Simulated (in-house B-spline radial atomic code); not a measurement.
# Os³⁺: highest level by several methods

Aim: see how far minus the highest orbital energy of Os³⁺ stands from its tabulated ionisation energy, method by method.

Method: scalar-relativistic (X2C), several functionals, spin-polarised; spherical all-electron atom at the radial basis limit. Code: in-house B-spline radial atomic code version 1.

### 1 The system

| Item | Value |
| --- | --- |
| element | osmium (Z = 76) |
| charge | +3 |
| electrons | 73 |
| configuration | [Xe] 4f14 5d5 |
| nucleus | Fermi, rms radius 5.413 fm |

Outer shells as boxes (Hund's rule):

[Xe] 4f14 5d5
```
[Xe] core
4f [↑↓][↑↓][↑↓][↑↓][↑↓][↑↓][↑↓]
5d [↑ ][↑ ][↑ ][↑ ][↑ ]
```

Where spins are not typed, each open shell is filled with up spins first.

### 2 PBE0, a global hybrid

Settings of the run:

```ini
Z = 76
electrons = 73.0
configuration = [Xe] 4f14 5d5
hamiltonian = x2c
method = pbe0
spin_polarised = True
nucleus = fermi
rms_radius = 5.4126
mass_number = 192
atomic_mass = 191.961478765
speed_of_light = 137.035999084
```

Results of the run (chosen fields of its result record, rounded):

```text
status: converged
scf [iteration, energy, orbital gradient]:
  - [1, -17251.9822997, 0.579]
  - [2, -17253.400187, 0.0595]
  - [3, -17253.4761215, 0.0218]
  - [4, -17253.4853006, 0.00783]
  - [5, -17253.4864716, 0.00238]
  - [6, -17253.4865961, 0.000662]
  - [7, -17253.4866004, 0.000166]
  - [8, -17253.4866013, 6.23e-05]
  - [9, -17253.4866013, 2.45e-06]
  - [10, -17253.4866013, 9.03e-08]
energy [hartree]: {"total": -17253.4866013, "kinetic": 19593.3804402, "nuclear": -43172.566281, "coulomb": 6669.50442571, "exact_exchange": -84.68191506, "xc": -259.12327118}
orbitals [hartree, bohr; first row names the columns]:
  - ["name", "occ", "eps", "<r>", "<r^2>", "<1/r>", "r_max"]
  - ["1s up", 1.0, -2712.2985, 0.016915, 0.00040221, 99.731, 0.010066]
  - ["1s down", 1.0, -2712.2992, 0.016915, 0.00040221, 99.731, 0.010066]
  - ["2s up", 1.0, -474.60224, 0.074066, 0.0065548, 23.347, 0.063215]
  - ["2s down", 1.0, -474.58767, 0.074066, 0.0065547, 23.348, 0.063214]
  - ["2p up", 3.0, -414.95735, 0.06669, 0.0054525, 19.333, 0.051575]
  - ["2p down", 3.0, -414.94442, 0.066689, 0.0054523, 19.333, 0.051574]
  - ["3s up", 1.0, -111.93038, 0.19328, 0.042861, 8.3955, 0.17887]
  - ["3s down", 1.0, -111.92626, 0.19327, 0.042858, 8.3956, 0.17887]
  - ["3p up", 3.0, -94.244325, 0.19367, 0.043606, 7.3313, 0.17705]
  - ["3p down", 3.0, -94.239458, 0.19367, 0.043602, 7.3314, 0.17705]
  - ["3d up", 5.0, -73.732233, 0.17618, 0.036375, 6.8106, 0.14437]
  - ["3d down", 5.0, -73.721204, 0.17619, 0.036378, 6.8102, 0.14439]
  - ["4s up", 1.0, -24.837154, 0.43189, 0.21074, 3.4826, 0.40539]
  - ["4s down", 1.0, -24.822417, 0.43195, 0.21078, 3.4815, 0.40544]
  - ["4p up", 3.0, -18.977474, 0.45837, 0.2391, 3.0672, 0.42473]
  - ["4p down", 3.0, -18.963092, 0.4584, 0.23909, 3.0663, 0.42481]
  - ["4d up", 5.0, -11.489203, 0.48915, 0.27707, 2.7111, 0.43514]
  - ["4d down", 5.0, -11.469767, 0.48909, 0.27689, 2.7105, 0.43534]
  - ["5s up", 1.0, -4.6944873, 1.0136, 1.1528, 1.3467, 0.91968]
  - ["5s down", 1.0, -4.5650158, 1.003, 1.1286, 1.3652, 0.91344]
  - ["5p up", 3.0, -3.182196, 1.1658, 1.534, 1.1307, 1.0341]
  - ["5p down", 3.0, -3.0049321, 1.1529, 1.5017, 1.1478, 1.0241]
  - ["4f up", 7.0, -3.2290332, 0.55694, 0.38249, 2.2382, 0.40648]
  - ["4f down", 7.0, -3.2056221, 0.55216, 0.37405, 2.2491, 0.40626]
  - ["5d up", 5.0, -1.4054411, 1.5933, 2.9236, 0.80691, 1.3241]
sum_r [bohr^k]: {"-1": 588.502, "1": 37.10098, "2": 36.68609}
```

Wall time 0.25 s (1 thread, shared host).

### 3 B97-1, a global hybrid

Settings: those of step 2 with these lines changed.

```diff
@@ -4,3 +4,3 @@
 hamiltonian = x2c
-method = pbe0
+method = b97_1
 spin_polarised = True
```

Result record:

```text
status: converged
iterations: 10
energy [hartree]: {"total": -17253.5657244, "kinetic": 19593.2477491, "nuclear": -43172.5635611, "coulomb": 6669.62227288, "exact_exchange": -71.1275614461, "xc": -272.744623804}
orbitals [hartree, bohr; first row names the columns]:
  - ["name", "occ", "eps", "<r>"]
  - ["1s up", 1.0, -2711.1301, 0.016915]
  - ["1s down", 1.0, -2711.1306, 0.016915]
  - ["2s up", 1.0, -474.2243, 0.074072]
  - ["2s down", 1.0, -474.21027, 0.074072]
  - ["2p up", 3.0, -414.62721, 0.066694]
  - ["2p down", 3.0, -414.61484, 0.066693]
  - ["3s up", 1.0, -111.74144, 0.19334]
  - ["3s down", 1.0, -111.73618, 0.19334]
  - ["3p up", 3.0, -94.086325, 0.19373]
  - ["3p down", 3.0, -94.080392, 0.19373]
  - ["3d up", 5.0, -73.62123, 0.17619]
  - ["3d down", 5.0, -73.609906, 0.1762]
  - ["4s up", 1.0, -24.718893, 0.43193]
  - ["4s down", 1.0, -24.705582, 0.432]
  - ["4p up", 3.0, -18.874086, 0.45853]
  - ["4p down", 3.0, -18.861249, 0.45856]
  - ["4d up", 5.0, -11.416962, 0.48929]
  - ["4d down", 5.0, -11.399669, 0.48921]
  - ["5s up", 1.0, -4.6616267, 1.0123]
  - ["5s down", 1.0, -4.5397477, 1.003]
  - ["5p up", 3.0, -3.1531182, 1.1645]
  - ["5p down", 3.0, -2.9900649, 1.1562]
  - ["4f up", 7.0, -3.1941461, 0.55702]
  - ["4f down", 7.0, -3.1719652, 0.55254]
  - ["5d up", 5.0, -1.3857422, 1.5897]
sum_r [bohr^k]: {"-1": 588.5038, "1": 37.09362, "2": 36.65014}
```

Wall time 0.26 s (1 thread, shared host).

### 4 B3LYP, a global hybrid

Settings: those of step 3 with these lines changed.

```diff
@@ -4,3 +4,3 @@
 hamiltonian = x2c
-method = b97_1
+method = b3lyp
 spin_polarised = True
```

Result record:

```text
status: converged
iterations: 10
energy [hartree]: {"total": -17253.986916, "kinetic": 19593.6911973, "nuclear": -43172.1870803, "coulomb": 6668.78810997, "exact_exchange": -67.7380993316, "xc": -276.541043628}
orbitals [hartree, bohr; first row names the columns]:
  - ["name", "occ", "eps", "<r>"]
  - ["1s up", 1.0, -2711.1131, 0.016916]
  - ["1s down", 1.0, -2711.1135, 0.016916]
  - ["2s up", 1.0, -474.13787, 0.074072]
  - ["2s down", 1.0, -474.12385, 0.074071]
  - ["2p up", 3.0, -414.59936, 0.066686]
  - ["2p down", 3.0, -414.58702, 0.066685]
  - ["3s up", 1.0, -111.69567, 0.19332]
  - ["3s down", 1.0, -111.69122, 0.19332]
  - ["3p up", 3.0, -94.056449, 0.1937]
  - ["3p down", 3.0, -94.051303, 0.19369]
  - ["3d up", 5.0, -73.590064, 0.17617]
  - ["3d down", 5.0, -73.579436, 0.17618]
  - ["4s up", 1.0, -24.713669, 0.43192]
  - ["4s down", 1.0, -24.699027, 0.43197]
  - ["4p up", 3.0, -18.87384, 0.45845]
  - ["4p down", 3.0, -18.859526, 0.45847]
  - ["4d up", 5.0, -11.415045, 0.48925]
  - ["4d down", 5.0, -11.396353, 0.48915]
  - ["5s up", 1.0, -4.6570318, 1.0114]
  - ["5s down", 1.0, -4.5412662, 1.003]
  - ["5p up", 3.0, -3.1486152, 1.164]
  - ["5p down", 3.0, -2.9951029, 1.1552]
  - ["4f up", 7.0, -3.1921354, 0.55702]
  - ["4f down", 7.0, -3.1690609, 0.55281]
  - ["5d up", 5.0, -1.3856244, 1.5983]
sum_r [bohr^k]: {"-1": 588.4955, "1": 37.13171, "2": 36.80523}
```

It took 0.26 s on 1 thread, shared host.

### 5 PW91, a GGA

Settings: those of step 4 with these lines changed.

```diff
@@ -4,3 +4,3 @@
 hamiltonian = x2c
-method = b3lyp
+method = pw91,pw91
 spin_polarised = True
```

Result record:

```text
status: converged
iterations: 10
energy [hartree]: {"total": -17255.3957185, "kinetic": 19596.8385659, "nuclear": -43174.7322609, "coulomb": 6668.173217, "xc": -345.675240488}
orbitals [hartree, bohr; first row names the columns]:
  - ["name", "occ", "eps", "<r>"]
  - ["1s up", 1.0, -2706.4905, 0.016916]
  - ["1s down", 1.0, -2706.4909, 0.016916]
  - ["2s up", 1.0, -472.24757, 0.07408]
  - ["2s down", 1.0, -472.23587, 0.07408]
  - ["2p up", 3.0, -412.98429, 0.06668]
  - ["2p down", 3.0, -412.97495, 0.066679]
  - ["3s up", 1.0, -110.78372, 0.19339]
  - ["3s down", 1.0, -110.77989, 0.19339]
  - ["3p up", 3.0, -93.281855, 0.19374]
  - ["3p down", 3.0, -93.277518, 0.19374]
  - ["3d up", 5.0, -72.980741, 0.17616]
  - ["3d down", 5.0, -72.972728, 0.17616]
  - ["4s up", 1.0, -24.267895, 0.43188]
  - ["4s down", 1.0, -24.256981, 0.43192]
  - ["4p up", 3.0, -18.492782, 0.45855]
  - ["4p down", 3.0, -18.482504, 0.45853]
  - ["4d up", 5.0, -11.132761, 0.48934]
  - ["4d down", 5.0, -11.120673, 0.48908]
  - ["5s up", 1.0, -4.5145225, 1.0082]
  - ["5s down", 1.0, -4.4204828, 0.99996]
  - ["5p up", 3.0, -3.0401815, 1.1624]
  - ["5p down", 3.0, -2.9201167, 1.1521]
  - ["4f up", 7.0, -3.0448385, 0.55803]
  - ["4f down", 7.0, -3.0237461, 0.55405]
  - ["5d up", 5.0, -1.3405891, 1.6022]
sum_r [bohr^k]: {"-1": 588.5379, "1": 37.14728, "2": 36.86621}
```

Run time: 0.18 s. Hardware: 1 thread, shared host.

### 6 revTPSS, a meta-GGA

Settings: those of step 5 with these lines changed.

```diff
@@ -4,3 +4,3 @@
 hamiltonian = x2c
-method = pw91,pw91
+method = revtpss,revtpss
 spin_polarised = True
```

Result record:

```text
status: converged
iterations: 9
energy [hartree]: {"total": -17251.4266725, "kinetic": 19590.8786427, "nuclear": -43167.8896089, "coulomb": 6667.24986869, "xc": -341.665574885}
orbitals [hartree, bohr; first row names the columns]:
  - ["name", "occ", "eps", "<r>"]
  - ["1s up", 1.0, -2708.0272, 0.016911]
  - ["1s down", 1.0, -2708.0278, 0.016911]
  - ["2s up", 1.0, -472.43376, 0.074066]
  - ["2s down", 1.0, -472.42313, 0.074065]
  - ["2p up", 3.0, -412.94119, 0.066693]
  - ["2p down", 3.0, -412.93251, 0.066692]
  - ["3s up", 1.0, -110.87487, 0.19332]
  - ["3s down", 1.0, -110.87215, 0.19332]
  - ["3p up", 3.0, -93.29881, 0.19374]
  - ["3p down", 3.0, -93.295027, 0.19374]
  - ["3d up", 5.0, -72.969255, 0.1762]
  - ["3d down", 5.0, -72.960826, 0.1762]
  - ["4s up", 1.0, -24.313505, 0.43192]
  - ["4s down", 1.0, -24.303402, 0.43201]
  - ["4p up", 3.0, -18.516144, 0.4586]
  - ["4p down", 3.0, -18.507367, 0.45866]
  - ["4d up", 5.0, -11.135367, 0.48942]
  - ["4d down", 5.0, -11.124595, 0.48922]
  - ["5s up", 1.0, -4.5210695, 1.0112]
  - ["5s down", 1.0, -4.4277535, 1.0015]
  - ["5p up", 3.0, -3.0481445, 1.1645]
  - ["5p down", 3.0, -2.9219772, 1.1521]
  - ["4f up", 7.0, -3.0307284, 0.55846]
  - ["4f down", 7.0, -3.0084093, 0.55417]
  - ["5d up", 5.0, -1.3371029, 1.5938]
sum_r [bohr^k]: {"-1": 588.4402, "1": 37.12183, "2": 36.73144}
```

It took 0.38 s on 1 thread, shared host.

Meta-GGA runs start from a PBE run whose iterations are not counted.

### 7 Results

| method | rung | total energy (hartree) | −ε highest (eV) | −ε less tabulated (eV) |
| --- | --- | --- | --- | --- |
| PW91 | GGA | -17255.3957 | 36.479 (5d up) | -4.521 |
| revTPSS | meta-GGA | -17251.4267 | 36.384 (5d up) | -4.616 |
| PBE0 | global hybrid | -17253.4866 | 38.244 (5d up) | -2.756 |
| B97-1 | global hybrid | -17253.5657 | 37.708 (5d up) | -3.292 |
| B3LYP | global hybrid | -17253.9869 | 37.705 (5d up) | -3.295 |

Against the tabulated ionisation energy, 41 ± 1.7 eV (tabulated theoretical; NIST Atomic Spectra Database), the best here is PBE0 (-2.756 eV) and the worst revTPSS (-4.616 eV, or 11 %). Mean absolute error by rung: GGA 4.52 eV, meta-GGA 4.62 eV, global hybrid 3.11 eV. Relativistic terms that these runs lack can be as large as the gaps between close methods, so the nearest may be so by luck. Spin-orbit coupling is left out. Every semilocal functional puts the level too high: its potential dies off too fast far from the nucleus, because each electron partly repels itself. A difference of total energies usually does far better than −ε.

Cost against accuracy (CPU time on one thread of a shared host; * marks runs that also wrote radial tables):

| method | CPU time | miss (eV) |
| --- | --- | --- |
| PW91 | 0.18 s | -4.521 |
| PBE0 | 0.25 s | -2.756 |
| B97-1 | 0.26 s | -3.292 |
| B3LYP | 0.26 s | -3.295 |
| revTPSS | 0.38 s | -4.616 |
